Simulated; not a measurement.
# BGePH (doublet): the correlation ladder at distance Ge2–H4 = 2.868 Å, cc-pVDZ, part 2 of 2

Gaussian basis; cc-pVDZ, core rule «outside noble gas», up to 20 orbitals frozen.

### 11 CASSCF and MRCISD+Q, 9 electrons in 9 orbitals

The input, in.yaml:

```yaml
crystal:
  periodic: [false, false, false]
  atoms:
    - {symbol: B, position_ang: [0.000000, -1.258328, -0.806537]}
    - {symbol: Ge, position_ang: [0.000000, 0.021824, 0.785204]}
    - {symbol: P, position_ang: [0.000000, 0.294121, -1.590604]}
    - {symbol: H, position_ang: [0.000000, 2.885548, 0.941750]}
basis:
  gaussian: {orbitals: cc-pVDZ}
magnetization: {spin_polarized: false, initial_magnetization: 1}
correlation: {method: fic_mrcisd_q, electrons: outside_noble_gas, active_space: {window: {electrons: 9, orbitals: 9}}}
```

Launch:

```
$ dft run in.yaml --threads 1 --pin off --events-out ev --progress --plain --max-ram 2393MiB
```

Output, cut to the lines that bear on the results:

```text
Functional definition: HF
  name "HF"
  cite "Fock, Z. Phys. 61, 126 (1930) doi:10.1007/BF01340294"
  parent pbe
[...]
698 factors; integrals over basis functions are off by at most 8.0e-4 eV
[...]
mean field -66427.53595373 eV, -2441.1669200985 hartree, gradient 1.5e-6 eV, S^2 0.750000; 2 other end points of the search recorded, 0 dependent functions left out
reference -66427.53595373 eV, -2441.1669200985 hartree; 27, 26 occupied and 37, 38 virtual orbitals, 698 factors
state -66429.92127361 eV, -2441.2545789872 hartree
contracted CI cycle   1: correlation 0.00000000 eV, 0.0000000000 hartree, residual 1.64e1 eV
contracted CI cycle   2: correlation -5.15462445 eV, -0.1894289546 hartree, residual 3.31e0 eV
contracted CI cycle   3: correlation -5.38146643 eV, -0.1977652436 hartree, residual 8.65e-1 eV
contracted CI cycle   4: correlation -5.39823148 eV, -0.1983813477 hartree, residual 2.78e-1 eV
[...]
contracted CI cycle   6: correlation -5.40310141 eV, -0.1985603145 hartree, residual 5.31e-2 eV
contracted CI cycle   7: correlation -5.40316673 eV, -0.1985627150 hartree, residual 2.12e-2 eV
contracted CI cycle   8: correlation -5.40317696 eV, -0.1985630910 hartree, residual 7.80e-3 eV
contracted CI cycle   9: correlation -5.40317830 eV, -0.1985631402 hartree, residual 2.67e-3 eV
contracted CI cycle  10: correlation -5.40317846 eV, -0.1985631460 hartree, residual 9.64e-4 eV
state -66429.91972033 eV, -2441.2545219053 hartree; corrected -66436.00547758 eV, -2441.4781693591 hartree
state -66429.91972033 eV, -2441.2545219053 hartree; corrected -66436.00547758 eV, -2441.4781693591 hartree
the orbitals are reached from a further start. From the first start the search ends at -66429.92098722 eV, -2441.2545684626 hartree
WARN: the results are in doubt because another end's mean lies 0.002 eV lower, and its corrected mean 0.023 eV higher
Total energy: -66436.00547758 eV, -2441.4781693591 hartree
In doubt: another end's mean lies 0.002 eV lower, and its corrected mean 0.023 eV higher
```

Wall time 33 s (1 thread of AMD EPYC 7R43, shared host); peak memory 0.39 GiB.

From the report: 7,920 determinants; active occupations 1.98, 1.96, 1.93, 1.89, 1.00, 0.12, 0.06, 0.04, 0.03. The program marks this result as in doubt; its last lines say why.

### 12 CASSCF and NEVPT2, 9 electrons in 9 orbitals

in.yaml, as its differences from that of step 11:

```diff
@@ -10,2 +10,2 @@
 magnetization: {spin_polarized: false, initial_magnetization: 1}
-correlation: {method: fic_mrcisd_q, electrons: outside_noble_gas, active_space: {window: {electrons: 9, orbitals: 9}}}
+correlation: {method: sc_nevpt2, electrons: outside_noble_gas, active_space: {window: {electrons: 9, orbitals: 9}}}
```

Same command.

Output, cut to the lines that bear on the results:

```text
Functional definition: HF
  name "HF"
  cite "Fock, Z. Phys. 61, 126 (1930) doi:10.1007/BF01340294"
  parent pbe
[...]
698 factors; integrals over basis functions are off by at most 8.0e-4 eV
[...]
mean field -66427.53595373 eV, -2441.1669200985 hartree, gradient 1.5e-6 eV, S^2 0.750000; 2 other end points of the search recorded, 0 dependent functions left out
reference -66427.53595373 eV, -2441.1669200985 hartree; 27, 26 occupied and 37, 38 virtual orbitals, 698 factors
state -66429.92127361 eV, -2441.2545789872 hartree
state -66429.92127361 eV, -2441.2545789872 hartree; corrected -66434.88211854 eV, -2441.4368866758 hartree
state -66429.91972033 eV, -2441.2545219053 hartree
state -66429.91972033 eV, -2441.2545219053 hartree; corrected -66434.77476620 eV, -2441.4329415502 hartree
state -66429.92127361 eV, -2441.2545789872 hartree; corrected -66434.88211854 eV, -2441.4368866758 hartree
Total energy: -66434.88211854 eV, -2441.4368866758 hartree
```

It took 26 s on 1 thread of AMD EPYC 7R43, shared host.

From the report: 7,920 determinants; active occupations 1.97, 1.95, 1.93, 1.90, 1.00, 0.11, 0.06, 0.05, 0.04.

### 13 All levels against the top one

No level here is safe as a reference; RCCSDT(Q) serves as a yardstick only. Rows without a time come out of other runs: HF, MP2 and CCSD of CCSD(T), CCSDT of CCSDT(Q), CASSCF and MRCISD of the multireference runs.

Differences are taken before rounding.

```
         method  energy from the lowest RHF (meV)  from RCCSDT(Q) (meV)     time
            RHF                               0.0               +8589.8         
            UHF                            -290.5               +8299.3         
           RMP2                           -7283.5               +1306.2         
           UMP2                           -7018.7               +1571.1         
           CISD                           -6976.6               +1613.1      8 s
          RCCSD                           -7950.8                +639.0         
          UCCSD                           -7946.5                +643.3         
       RCCSD(T)                           -8502.7                 +87.0     32 s
       UCCSD(T)                           -8462.4                +127.3     63 s
        BCCD(T)                           -8508.3                 +81.5     31 s
         RCCSDT                           -8531.4                 +58.4         
         UCCSDT                           -8532.9                 +56.9         
      RCCSDT(Q)                           -8589.8                     0  2.3 min
      UCCSDT(Q)                           -8599.9                 -10.2  3.2 min
    CASSCF pair                            -668.3               +7921.5         
    NEVPT2 pair                           -7339.7               +1250.0      6 s
    MRCISD pair                           -7230.0               +1359.8         
  MRCISD+Q pair                           -8257.0                +332.7    6.5 s
NEVPT2 frontier                           -7346.2               +1243.6     26 s
```

Among the levels timed on like hardware and quicker than the yardstick, those that no quicker one beats, quickest first: NEVPT2 pair (6 s, +1250.0 meV); MRCISD+Q pair (6.5 s, +332.7 meV); BCCD(T) (31 s, +81.5 meV).


### 14 Outcome

The summary covers parts 1 to 2.

| quantity | value |
| --- | --- |
| RCCSDT(Q) below the RHF energy | -8.5898 eV |
| RMP2 from RCCSDT(Q) | +1306.2 meV |
| UMP2 from RCCSDT(Q) | +1571.1 meV |
| RCCSD from RCCSDT(Q) | +639.0 meV |
| RCCSD(T) from RCCSDT(Q) | +87.0 meV |
| UCCSD(T) from RCCSDT(Q) | +127.3 meV |
| UCCSDT(Q) from RCCSDT(Q) | -10.2 meV |
| NEVPT2 pair from RCCSDT(Q) | +1250.0 meV |
| MRCISD+Q pair from RCCSDT(Q) | +332.7 meV |
| NEVPT2 frontier from RCCSDT(Q) | +1243.6 meV |
| T1 diagnostic | 0.034 |

In words: RCCSD(T) lands +87.0 meV from the yardstick (1.0 % of the correlation energy). CCSD(T) misses by +87.0 meV on the restricted determinant and by +127.3 meV on the unrestricted one; the two need not hold the same state or core. Warnings: spin contamination.
